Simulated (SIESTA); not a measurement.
RuRh:

```
CELL_PARAMETERS angstrom
2.70942 0.00000 0.00000
-1.35471 2.34642 0.00000
0.00000 0.00000 4.29837
ATOMIC_POSITIONS crystal
Rh 0.66667 0.33333 0.00000
Ru 0.00000 0.00000 0.50000
```

The cell comes from a database or a generator and needn't be the stable form of this composition.

| Quantity | Value |
| --- | --- |
| Program | SIESTA 5.4.2 |
| Task | single point |
| Functional | PBEsol |
| Potentials or basis | PseudoDojo 0.4 standard (PBEsol files) |
| Basis | DZP (energy shift 0.003 Ry; two zetas on semicore shells) |
| Grid cutoff | 800 Ry |
| Energy shift | 0.003 Ry |
| k mesh | 11 × 11 × 6 |
| Occupations | fermi-dirac, width 0.05 eV |
| Spin | no spin polarisation |

On this cell: pressure -2.2 GPa; largest force under 0.003 eV/Å; band gap on the k mesh none (metal or under the smearing width).

The same run follows on a disturbed copy (atoms moved at random, drawn with an rms of 0.05 Å):

```
Rh Ru
1.0
     2.70942    0.00000    0.00000
    -1.35471    2.34642    0.00000
     0.00000    0.00000    4.29837
Rh Ru
1 1
Direct
  0.64556 0.34911 0.99522
  0.00491 0.99888 0.50033
```

Question: What changes?

Answer: The energy (extrapolated to zero smearing) moves by +18.1 meV/atom; pressure -1.5 GPa; largest force 0.725 eV/Å; band gap on the k mesh none (metal or under the smearing width).

Forces on the atoms (eV/Å):
```
Rh   0.605 -0.259  0.304
Ru  -0.604  0.259 -0.304
```

Stress tensor (GPa, compression positive):
```
-2.71  1.39  0.33
 1.39 -1.57 -0.15
 0.33 -0.15 -0.15
```

Caveats: the basis of atomic orbitals isn't converged, which shifts pressures, moduli and gaps.

Of two timed runs behind this (PBEsol single point; inputs of 2 atoms), the shorter took 62 s of wall time and the longer 63 s, on one thread of Arm Neoverse V2. Launch command: `siesta RuRh.fdf > RuRh.out 2>&1`. The hosts were shared with other jobs, which can slow a run.
